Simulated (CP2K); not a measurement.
An input for CP2K 2026.2 (Ge2W):

The input ge2w_scf.inp:

```
&GLOBAL
  PROJECT ge2w_scf
  RUN_TYPE ENERGY_FORCE
  PRINT_LEVEL LOW
&END GLOBAL
&FORCE_EVAL
  METHOD QS
  STRESS_TENSOR ANALYTICAL
  &DFT
    BASIS_SET_FILE_NAME BASIS_MOLOPT.dat
    POTENTIAL_FILE_NAME POTENTIAL_UZH
    &MGRID
      CUTOFF 450
      REL_CUTOFF 60
      NGRIDS 4
    &END MGRID
    &QS
      METHOD GPW
      EPS_DEFAULT 1.0E-9
    &END QS
    &KPOINTS
      SCHEME MONKHORST-PACK 11 11 11
      GAMMA_CENTERED T
      SYMMETRY T
      SYMMETRY_BACKEND SPGLIB
    &END KPOINTS
    &SCF
      SCF_GUESS ATOMIC
      EPS_SCF 1.0E-6
      MAX_SCF 75
      ADDED_MOS 15
      CHOLESKY OFF
      EPS_EIGVAL 1.0E-7
      &DIAGONALIZATION ON
        ALGORITHM STANDARD
      &END DIAGONALIZATION
      &MIXING ON
        METHOD BROYDEN_MIXING
        ALPHA 0.4
        BETA 1.5
        NBUFFER 8
      &END MIXING
      &SMEAR ON
        METHOD FERMI_DIRAC
        ELECTRONIC_TEMPERATURE 580.23
      &END SMEAR
    &END SCF
    &XC
      &XC_FUNCTIONAL
        &GGA_X_PBE_R
        &END GGA_X_PBE_R
        &GGA_C_PBE
        &END GGA_C_PBE
      &END XC_FUNCTIONAL
    &END XC
    &PRINT
      &KPOINTS ON
      &END KPOINTS
      &MULLIKEN ON
      &END MULLIKEN
      &MO ON
        ENERGIES T
        OCCUPATION_NUMBERS T
        &EACH
          QS_SCF 0
        &END EACH
        ADD_LAST NUMERIC
      &END MO
    &END PRINT
  &END DFT
  &SUBSYS
    &CELL
      A 4.7210608977 0.0000000000 0.0000000000
      B 2.3863314293 4.0735535236 0.0000000000
      C -3.5536961635 -2.0367767618 2.3475945135
      PERIODIC XYZ
    &END CELL
    &COORD
      W   0.0000000000 0.0000000000 0.0000000000
      Ge  4.7384984644 2.7158381342 0.0000000000
      Ge  2.3688938626 1.3577153894 0.0000000000
    &END COORD
    &KIND W
      BASIS_SET TZVP-MOLOPT-PBE-GTH-q14
      POTENTIAL GTH-PBE-q14
    &END KIND
    &KIND Ge
      BASIS_SET TZVP-MOLOPT-PBE-GTH-q4
      POTENTIAL GTH-PBE-q4
    &END KIND
    &PRINT
      &ATOMIC_COORDINATES ON
      &END ATOMIC_COORDINATES
      &CELL ON
      &END CELL
      &SYMMETRY ON
      &END SYMMETRY
    &END PRINT
  &END SUBSYS
  &PRINT
    &FORCES ON
    &END FORCES
    &STRESS_TENSOR ON
    &END STRESS_TENSOR
  &END PRINT
&END FORCE_EVAL
```

Potentials or basis: POTENTIAL_UZH W GTH-PBE-q14, Ge GTH-PBE-q4; TZVP-MOLOPT-PBE-GTH basis.

The run is started by

```bash
$ OMP_NUM_THREADS=1 cp2k.psmp -i ge2w_scf.inp -o ge2w_scf.out
```

Q: Does this run start?

A: The run stopped without a result. It printed:

ge2w_scf.out:

```text

 CP2K| version string:                                       CP2K version 2026.2
 CP2K| Input file name                                              ge2w_scf.inp

 GLOBAL| Force Environment number                                              1
 GLOBAL| Basis set file name                                    BASIS_MOLOPT.dat
 GLOBAL| Potential file name                                       POTENTIAL_UZH
 GLOBAL| MM Potential file name                                     MM_POTENTIAL
 GLOBAL| Coordinate file name                                      __STD_INPUT__
 GLOBAL| Method name                                                        CP2K
[... 36 lines left out ...]
 *******************************************************************************
 *   ___                                                                       *
 *  /   \                                                                      *
 * [ABORT] The specified OLD file <BASIS_MOLOPT.dat> cannot be opened. It does *
 *  \___/                     not exist. Data directory path:                  *
 *    |           <dir>      *
 *  O/|                                                                        *
 * /| |                                                                        *
 * / \                                                   common/cp_files.F:406 *
 *******************************************************************************

 ===== Routine Calling Stack =====

            3 read_qs_kind
            2 create_qs_kind_set
            1 CP2K
```

Time and hardware: the revPBE single point behind this (3 atoms in its input) lasted 0.18 s of wall time on one thread of Arm Neoverse V2. The host was shared with other jobs, which can slow a run.
